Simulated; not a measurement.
# KMgH3: a two-dimensional strain map, part 2 of 2

Aim: for KMgH3, strain the cell in the xy plane and along z independently.

DFT LDA, scalar-relativistic, plane waves, PAW. Earlier steps stand in the parts before.

**16. p = -0.040, q = 0.080**

File input.yaml:

```yaml
crystal:
  lattice:
    - [3.864, 0.0, 0.0]
    - [0.0, 3.864, 0.0]
    - [0.0, 0.0, 4.347]
  atoms:
    - { symbol: K, position: [0.0, 0.0, 0.0] }
    - { symbol: Mg, position: [0.5, 0.5, 0.5] }
    - { symbol: H, position: [0.0, 0.5, 0.5] }
    - { symbol: H, position: [0.5, 0.0, 0.5] }
    - { symbol: H, position: [0.5, 0.5, 0.0] }
basis:
  ecutwfc: 420
kpoints:
  mp_grid: { grid: [8, 8, 8] }
hamiltonian:
  xc: lda
scf:
  occupations: { method: gaussian, width: 0.05 }
output:
  forces: true
  stress: true
  eigenvalues: true
```

On the command line:

```bash
$ dft run input.yaml --threads 1 --pin off --max-ram 2560MiB --backend cpu --events-out ev --progress --plain --runs-dir out
```

Log (excerpt; [...] marks lines left out):

```text
[...]
SCF converged after 6 iterations
Free energy (F): -3446.205790 eV
[...]
E sigma→0 (E₀):  -3446.205790 eV
Fermi energy:    4.112233 eV
[...]
--- Forces (eV/Å), atoms counted from 1 ---
  atom   1  K     -0.00000000     0.00000000     0.00000000
  atom   2  Mg     0.00000000     0.00000000     0.00000000
  atom   3  H      0.00000000     0.00000000     0.00000000
[...]
  atom   5  H      0.00000000     0.00000000     0.00000000
[...]
--- Stress (GPa, compression-positive) ---
       -0.506899       0.000000       0.000000
        0.000000      -0.506899       0.000000
        0.000000       0.000000      -5.781596
  P = ⅓ Tr σ = -2.2651 GPa (-22.651 kbar)
--- Band table (eV; the first three rows and the last of 75) ---
  k-point 0: bands = ["-70.6319", "-38.0790", "-38.0476", "-38.0476", "-25.7653", "-9.4802", "-9.3830", "-9.3830", "-2.6581", "2.2201", "2.7560", "7.4649", "9.1143", "9.1143", "10.2145"]
[...]
```

It took 3.2 s on 1 thread of Arm Neoverse V2, shared host; peak memory 0.33 GiB.

**17. p = 0.000, q = -0.040**

Changes to input.yaml since step 16:

```diff
@@ -2,5 +2,5 @@
   lattice:
-    - [3.864, 0.0, 0.0]
-    - [0.0, 3.864, 0.0]
-    - [0.0, 0.0, 4.347]
+    - [4.025, 0.0, 0.0]
+    - [0.0, 4.025, 0.0]
+    - [0.0, 0.0, 3.864]
   atoms:
```

On the command line:

```bash
$ dft run input.yaml --threads 1 --pin off --max-ram 2560MiB --backend cpu --events-out ev --progress --plain --runs-dir out
```

Log (excerpt; [...] marks lines left out):

```text
[...]
SCF converged after 6 iterations
Free energy (F): -3446.311332 eV
[...]
E sigma→0 (E₀):  -3446.311332 eV
Fermi energy:    4.371130 eV
[...]
--- Forces (eV/Å), atoms counted from 1 ---
  atom   1  K      0.00000000     0.00000000     0.00000000
  atom   2  Mg     0.00000000    -0.00000000     0.00000000
  atom   3  H      0.00000000    -0.00000000     0.00000000
[...]
  atom   5  H      0.00000000     0.00000000     0.00000000
[...]
--- Stress (GPa, compression-positive) ---
       -2.314299       0.000000       0.000000
        0.000000      -2.314299       0.000000
        0.000000       0.000000      -0.113114
  P = ⅓ Tr σ = -1.5806 GPa (-15.806 kbar)
--- Band table (eV; the first three rows and the last of 75) ---
  k-point 0: bands = ["-70.2928", "-37.7227", "-37.7227", "-37.7134", "-25.4570", "-9.1249", "-9.1249", "-9.0860", "-2.4999", "2.6547", "2.8215", "8.7014", "8.7014", "9.3329", "10.9542"]
[...]
```

It took 3.2 s on 1 thread of Arm Neoverse V2, shared host; peak memory 0.33 GiB.

**18. Point p = 0.000, q = 0.040**

Changes to input.yaml since step 17:

```diff
@@ -4,3 +4,3 @@
     - [0.0, 4.025, 0.0]
-    - [0.0, 0.0, 3.864]
+    - [0.0, 0.0, 4.186]
   atoms:
```

On the command line:

```bash
$ dft run input.yaml --threads 1 --pin off --max-ram 2560MiB --backend cpu --events-out ev --progress --plain --runs-dir out
```

Log (excerpt; [...] marks lines left out):

```text
[...]
SCF converged after 6 iterations
Free energy (F): -3446.219792 eV
[...]
E sigma→0 (E₀):  -3446.219792 eV
Fermi energy:    3.679520 eV
[...]
--- Forces (eV/Å), atoms counted from 1 ---
  atom   1  K      0.00000000     0.00000000     0.00000000
  atom   2  Mg     0.00000000    -0.00000000     0.00000000
  atom   3  H      0.00000000    -0.00000000     0.00000000
[...]
  atom   5  H      0.00000000     0.00000000     0.00000000
[...]
--- Stress (GPa, compression-positive) ---
       -3.438140       0.000000       0.000000
        0.000000      -3.438140       0.000000
        0.000000       0.000000      -4.974417
  P = ⅓ Tr σ = -3.9502 GPa (-39.502 kbar)
--- Band table (eV; the first three rows and the last of 75) ---
  k-point 0: bands = ["-71.0644", "-38.4967", "-38.4864", "-38.4864", "-26.1139", "-9.7923", "-9.7636", "-9.7636", "-2.7915", "2.1569", "2.3147", "7.6985", "8.2492", "8.2492", "10.2279"]
[...]
```

Run time: 3.4 s. Hardware: 1 thread of Arm Neoverse V2, shared host; peak memory 0.33 GiB.

**19. At p = 0.040, q = -0.080**

Changes to input.yaml since step 18:

```diff
@@ -2,5 +2,5 @@
   lattice:
-    - [4.025, 0.0, 0.0]
-    - [0.0, 4.025, 0.0]
-    - [0.0, 0.0, 4.186]
+    - [4.186, 0.0, 0.0]
+    - [0.0, 4.186, 0.0]
+    - [0.0, 0.0, 3.703]
   atoms:
```

On the command line:

```bash
$ dft run input.yaml --threads 1 --pin off --max-ram 2560MiB --backend cpu --events-out ev --progress --plain --runs-dir out
```

Log (excerpt; [...] marks lines left out):

```text
[...]
SCF converged after 6 iterations
Free energy (F): -3446.190992 eV
[...]
E sigma→0 (E₀):  -3446.190992 eV
Fermi energy:    4.084768 eV
[...]
--- Forces (eV/Å), atoms counted from 1 ---
  atom   1  K     -0.00000000     0.00000000     0.00000000
  atom   2  Mg     0.00000000     0.00000000     0.00000000
  atom   3  H      0.00000000    -0.00000000     0.00000000
[...]
  atom   5  H      0.00000000     0.00000000     0.00000000
[...]
--- Stress (GPa, compression-positive) ---
       -4.311136       0.000000       0.000000
        0.000000      -4.311136       0.000000
        0.000000       0.000000       1.922630
  P = ⅓ Tr σ = -2.2332 GPa (-22.332 kbar)
--- Band table (eV; the first three rows and the last of 75) ---
  k-point 0: bands = ["-70.6323", "-38.0672", "-38.0672", "-38.0410", "-25.7726", "-9.4567", "-9.4567", "-9.3451", "-2.6602", "2.2691", "2.6805", "7.9315", "7.9315", "9.8636", "10.1466"]
[...]
```

It took 3.3 s on 1 thread of Arm Neoverse V2, shared host; peak memory 0.33 GiB.

**20. At p = 0.040, q = 0.000**

Changes to input.yaml since step 19:

```diff
@@ -4,3 +4,3 @@
     - [0.0, 4.186, 0.0]
-    - [0.0, 0.0, 3.703]
+    - [0.0, 0.0, 4.025]
   atoms:
```

On the command line:

```bash
$ dft run input.yaml --threads 1 --pin off --max-ram 2560MiB --backend cpu --events-out ev --progress --plain --runs-dir out
```

Log (excerpt; [...] marks lines left out):

```text
Warning: RAYON_NUM_THREADS=1 ignored (pool sized by the plan → 1); use --threads N
[...]
[... 5 set-up lines as earlier in the session ...]
[...]
Crystal: 5 atoms, lattice volume = 70.528 Å³
[...]
  atom   5  H      0.00000000     0.00000000     0.00000000
[...]
--- Stress (GPa, compression-positive) ---
       -5.317895       0.000000       0.000000
        0.000000      -5.317895       0.000000
        0.000000       0.000000      -3.922782
  P = ⅓ Tr σ = -4.8529 GPa (-48.529 kbar)
--- Band table (eV; the first three rows and the last of 75) ---
  k-point 0: bands = ["-71.4295", "-38.8576", "-38.8576", "-38.8476", "-26.4250", "-10.0938", "-10.0938", "-10.0677", "-2.9204", "1.9350", "2.0680", "7.4909", "7.4909", "8.0465", "9.8767"]
[...]
```

Run time: 3.5 s. Hardware: 1 thread of Arm Neoverse V2, shared host; peak memory 0.34 GiB.

**21. Point p = 0.040, q = 0.080**

Changes to input.yaml since step 20:

```diff
@@ -4,3 +4,3 @@
     - [0.0, 4.186, 0.0]
-    - [0.0, 0.0, 4.025]
+    - [0.0, 0.0, 4.347]
   atoms:
```

On the command line:

```bash
$ dft run input.yaml --threads 1 --pin off --max-ram 2560MiB --backend cpu --events-out ev --progress --plain --runs-dir out
```

Log (excerpt; [...] marks lines left out):

```text
[...]
SCF converged after 6 iterations
Free energy (F): -3445.948771 eV
[...]
E sigma→0 (E₀):  -3445.948771 eV
Fermi energy:    2.757446 eV
[...]
--- Forces (eV/Å), atoms counted from 1 ---
  atom   1  K     -0.00000000    -0.00000000     0.00000000
  atom   2  Mg     0.00000000    -0.00000000     0.00000000
  atom   3  H      0.00000000     0.00000000     0.00000000
[...]
--- Stress (GPa, compression-positive) ---
       -5.910547       0.000000       0.000000
        0.000000      -5.910547       0.000000
        0.000000       0.000000      -6.836425
  P = ⅓ Tr σ = -6.2192 GPa (-62.192 kbar)
--- Band table (eV; the first three rows and the last of 75) ---
  k-point 0: bands = ["-72.1214", "-39.5519", "-39.5414", "-39.5414", "-27.0141", "-10.6875", "-10.6680", "-10.6680", "-3.1486", "1.5016", "1.6299", "6.6308", "7.1169", "7.1169", "9.2406"]
[...]
```

It took 3.9 s on 1 thread of Arm Neoverse V2, shared host; peak memory 0.34 GiB.

**22. Point p = 0.080, q = -0.040**

Changes to input.yaml since step 21:

```diff
@@ -2,5 +2,5 @@
   lattice:
-    - [4.186, 0.0, 0.0]
-    - [0.0, 4.186, 0.0]
-    - [0.0, 0.0, 4.347]
+    - [4.347, 0.0, 0.0]
+    - [0.0, 4.347, 0.0]
+    - [0.0, 0.0, 3.864]
   atoms:
```

On the command line:

```bash
$ dft run input.yaml --threads 1 --pin off --max-ram 2560MiB --backend cpu --events-out ev --progress --plain --runs-dir out
```

Log (excerpt; [...] marks lines left out):

```text
[...]
SCF converged after 6 iterations
Free energy (F): -3446.002704 eV
[...]
E sigma→0 (E₀):  -3446.002704 eV
Fermi energy:    3.107909 eV
[...]
--- Forces (eV/Å), atoms counted from 1 ---
  atom   1  K     -0.00000000     0.00000000     0.00000000
  atom   2  Mg     0.00000000     0.00000000     0.00000000
  atom   3  H      0.00000000     0.00000000     0.00000000
[...]
--- Stress (GPa, compression-positive) ---
       -6.495238       0.000000       0.000000
        0.000000      -6.495238       0.000000
        0.000000       0.000000      -2.498692
  P = ⅓ Tr σ = -5.1631 GPa (-51.631 kbar)
--- Band table (eV; the first three rows and the last of 75) ---
  k-point 0: bands = ["-71.7343", "-39.1681", "-39.1681", "-39.1395", "-26.7058", "-10.3840", "-10.3840", "-10.3106", "-3.0509", "1.6090", "1.9245", "6.8234", "6.8234", "8.5165", "9.1753"]
[...]
```

Wall time 3.5 s (1 thread of Arm Neoverse V2, shared host); peak memory 0.34 GiB.

**23. Point p = 0.080, q = 0.040**

Changes to input.yaml since step 22:

```diff
@@ -4,3 +4,3 @@
     - [0.0, 4.347, 0.0]
-    - [0.0, 0.0, 3.864]
+    - [0.0, 0.0, 4.186]
   atoms:
```

On the command line:

```bash
$ dft run input.yaml --threads 1 --pin off --max-ram 2560MiB --backend cpu --events-out ev --progress --plain --runs-dir out
```

Log (excerpt; [...] marks lines left out):

```text
[...]
SCF converged after 6 iterations
Free energy (F): -3445.830044 eV
[...]
E sigma→0 (E₀):  -3445.830044 eV
Fermi energy:    2.475570 eV
[...]
--- Forces (eV/Å), atoms counted from 1 ---
  atom   1  K     -0.00000000     0.00000000     0.00000000
  atom   2  Mg     0.00000000     0.00000000     0.00000000
  atom   3  H      0.00000000    -0.00000000     0.00000000
[...]
--- Stress (GPa, compression-positive) ---
       -7.000255       0.000000       0.000000
        0.000000      -7.000255       0.000000
        0.000000       0.000000      -6.156161
  P = ⅓ Tr σ = -6.7189 GPa (-67.189 kbar)
--- Band table (eV; the first three rows and the last of 75) ---
  k-point 0: bands = ["-72.4486", "-39.8749", "-39.8749", "-39.8646", "-27.2937", "-10.9594", "-10.9594", "-10.9420", "-3.2499", "1.3099", "1.4146", "6.4589", "6.4589", "6.9479", "8.9323"]
[...]
```

Run time: 3.8 s. Hardware: 1 thread of Arm Neoverse V2, shared host; peak memory 0.35 GiB.

**24. Point p = -0.040, q = -0.040**

Changes to input.yaml since step 23:

```diff
@@ -2,5 +2,5 @@
   lattice:
-    - [4.347, 0.0, 0.0]
-    - [0.0, 4.347, 0.0]
-    - [0.0, 0.0, 4.186]
+    - [3.864, 0.0, 0.0]
+    - [0.0, 3.864, 0.0]
+    - [0.0, 0.0, 3.864]
   atoms:
```

On the command line:

```bash
$ dft run input.yaml --threads 1 --pin off --max-ram 2560MiB --backend cpu --events-out ev --progress --plain --runs-dir out
```

Log (excerpt; [...] marks lines left out):

```text
[...]
SCF converged after 6 iterations
Free energy (F): -3446.326420 eV
[...]
E sigma→0 (E₀):  -3446.326420 eV
Fermi energy:    5.131560 eV
[...]
--- Forces (eV/Å), atoms counted from 1 ---
  atom   1  K     -0.00000000     0.00000000     0.00000000
  atom   2  Mg     0.00000000     0.00000000     0.00000000
  atom   3  H      0.00000000     0.00000000    -0.00000000
[...]
  atom   5  H      0.00000000     0.00000000     0.00000000
[...]
--- Stress (GPa, compression-positive) ---
        1.632104       0.000000       0.000000
        0.000000       1.632104       0.000000
        0.000000       0.000000       1.632104
  P = ⅓ Tr σ = 1.6321 GPa (16.321 kbar)
--- Band table (eV; the first three rows and the last of 35) ---
  k-point 0: bands = ["-69.4689", "-36.8972", "-36.8972", "-36.8972", "-24.7516", "-8.3996", "-8.3996", "-8.3996", "-2.1549", "3.2905", "3.2905", "9.8421", "9.8421", "9.8421", "12.0359"]
[...]
```

Wall time 1.5 s (1 thread of Arm Neoverse V2, shared host); peak memory 0.29 GiB.

**25. p = -0.040, q = 0.040**

Changes to input.yaml since step 24:

```diff
@@ -4,3 +4,3 @@
     - [0.0, 3.864, 0.0]
-    - [0.0, 0.0, 3.864]
+    - [0.0, 0.0, 4.186]
   atoms:
```

On the command line:

```bash
$ dft run input.yaml --threads 1 --pin off --max-ram 2560MiB --backend cpu --events-out ev --progress --plain --runs-dir out
```

Log (excerpt; [...] marks lines left out):

```text
[...]
SCF converged after 6 iterations
Free energy (F): -3446.280545 eV
[...]
E sigma→0 (E₀):  -3446.280545 eV
Fermi energy:    4.416716 eV
[...]
--- Forces (eV/Å), atoms counted from 1 ---
  atom   1  K     -0.00000000     0.00000000     0.00000000
  atom   2  Mg     0.00000000    -0.00000000    -0.00000000
  atom   3  H      0.00000000     0.00000000     0.00000000
[...]
  atom   5  H     -0.00000000    -0.00000000    -0.00000000
[...]
--- Stress (GPa, compression-positive) ---
        0.053776       0.000000       0.000000
        0.000000       0.053776       0.000000
        0.000000       0.000000      -4.083305
  P = ⅓ Tr σ = -1.3253 GPa (-13.253 kbar)
--- Band table (eV; the first three rows and the last of 75) ---
  k-point 0: bands = ["-70.2720", "-37.7124", "-37.6921", "-37.6921", "-25.4470", "-9.1477", "-9.0741", "-9.0741", "-2.5020", "2.5560", "2.9272", "8.1670", "9.3365", "9.3365", "10.7533"]
[...]
```

It took 3 s on 1 thread of Arm Neoverse V2, shared host; peak memory 0.33 GiB.

**26. At p = 0.040, q = -0.040**

Changes to input.yaml since step 25:

```diff
@@ -2,5 +2,5 @@
   lattice:
-    - [3.864, 0.0, 0.0]
-    - [0.0, 3.864, 0.0]
-    - [0.0, 0.0, 4.186]
+    - [4.186, 0.0, 0.0]
+    - [0.0, 4.186, 0.0]
+    - [0.0, 0.0, 3.864]
   atoms:
```

On the command line:

```bash
$ dft run input.yaml --threads 1 --pin off --max-ram 2560MiB --backend cpu --events-out ev --progress --plain --runs-dir out
```

Log (excerpt; [...] marks lines left out):

```text
[...]
SCF converged after 6 iterations
Free energy (F): -3446.193410 eV
[...]
E sigma→0 (E₀):  -3446.193410 eV
Fermi energy:    3.696108 eV
[...]
--- Forces (eV/Å), atoms counted from 1 ---
  atom   1  K      0.00000000     0.00000000     0.00000000
  atom   2  Mg     0.00000000    -0.00000000    -0.00000000
  atom   3  H      0.00000000     0.00000000     0.00000000
[...]
  atom   5  H      0.00000000    -0.00000000     0.00000000
[...]
--- Stress (GPa, compression-positive) ---
       -4.877358       0.000000       0.000000
        0.000000      -4.877358       0.000000
        0.000000       0.000000      -1.470120
  P = ⅓ Tr σ = -3.7416 GPa (-37.416 kbar)
--- Band table (eV; the first three rows and the last of 75) ---
  k-point 0: bands = ["-71.0451", "-38.4769", "-38.4769", "-38.4580", "-26.1065", "-9.7830", "-9.7830", "-9.7213", "-2.7950", "2.0978", "2.3680", "7.7019", "7.7019", "8.8960", "10.0078"]
[...]
```

Run time: 3.5 s. Hardware: 1 thread of Arm Neoverse V2, shared host; peak memory 0.34 GiB.

**27. At p = 0.040, q = 0.040**

Changes to input.yaml since step 26:

```diff
@@ -4,3 +4,3 @@
     - [0.0, 4.186, 0.0]
-    - [0.0, 0.0, 3.864]
+    - [0.0, 0.0, 4.186]
   atoms:
```

On the command line:

```bash
$ dft run input.yaml --threads 1 --pin off --max-ram 2560MiB --backend cpu --events-out ev --progress --plain --runs-dir out
```

Log (excerpt; [...] marks lines left out):

```text
[...]
SCF converged after 6 iterations
Free energy (F): -3446.059473 eV
[...]
E sigma→0 (E₀):  -3446.059473 eV
Fermi energy:    3.037574 eV
[...]
--- Forces (eV/Å), atoms counted from 1 ---
  atom   1  K     -0.00000000     0.00000000     0.00000000
  atom   2  Mg     0.00000000    -0.00000000    -0.00000000
  atom   3  H      0.00000000     0.00000000    -0.00000000
[...]
--- Stress (GPa, compression-positive) ---
       -5.655864       0.000000       0.000000
       -0.000000      -5.655864       0.000000
        0.000000       0.000000      -5.655864
  P = ⅓ Tr σ = -5.6559 GPa (-56.559 kbar)
--- Band table (eV; the first three rows and the last of 35) ---
  k-point 0: bands = ["-71.7877", "-39.2118", "-39.2118", "-39.2118", "-26.7276", "-10.3887", "-10.3887", "-10.3887", "-3.0378", "1.7796", "1.7796", "7.2965", "7.2965", "7.2965", "9.7499"]
[...]
```

Wall time 1.9 s (1 thread of Arm Neoverse V2, shared host); peak memory 0.31 GiB.

**28. Results of the scan**

Energy above the undisturbed cell in meV/atom; points alike by symmetry are filled in, and a dash was not computed:

| p \ q | -0.080 | -0.040 | 0.000 | 0.040 | 0.080 |
| --- | --- | --- | --- | --- | --- |
| -0.080 | 35.0 | 17.6 | 12.6 | 17.0 | 28.1 |
| -0.040 | 3.0 | -8.2 | -7.9 | 0.9 | 15.9 |
| 0.000 | 0.4 | -5.2 | 0.0 | 13.1 | 31.7 |
| 0.040 | 18.8 | 18.4 | 28.1 | 45.1 | 67.3 |
| 0.080 | 52.4 | 56.5 | 70.3 | 91.0 | 116.5 |

Pressure in GPa:

```csv
p \ q,-0.080,-0.040,0.000,0.040,0.080
-0.080,9.1,6.3,4.2,2.6,1.4
-0.040,3.9,1.6,-0.1,-1.3,-2.3
0.000,0.2,-1.6,-2.9,-4.0,-4.7
0.040,-2.2,-3.7,-4.9,-5.7,-6.2
0.080,-3.9,-5.2,-6.1,-6.7,-7.2
```

Gap on the mesh in eV:

```csv
p \ q,-0.080,-0.040,0.000,0.040,0.080
-0.080,2.98,2.78,2.62,2.48,2.36
-0.040,2.64,2.48,2.32,2.18,2.07
0.000,2.37,2.19,2.06,1.93,1.82
0.040,2.14,1.97,1.82,1.70,1.59
0.080,1.94,1.77,1.63,1.50,1.40
```

**29. Outcome**

The summary covers parts 1 to 2.

| quantity | value |
| --- | --- |
| highest point | 116.5 meV/atom at (p, q) = (0.080, 0.080) |
| lowest point away from the origin | -8.2 meV/atom at (-0.040, -0.040) |

What this shows: Of the points run, the lowest is (-0.040, -0.040), 8.2 meV/atom below the undisturbed cell, which was taken as given and not relaxed at this level. At |p| = |q| = 0.080, points where p and q have the same sign cost 75.7 meV/atom on average, those of opposite sign 40.3: stretching in the plane is cheaper with a contraction along z. The gap on the mesh runs from 1.40 to 2.98 eV over the map.
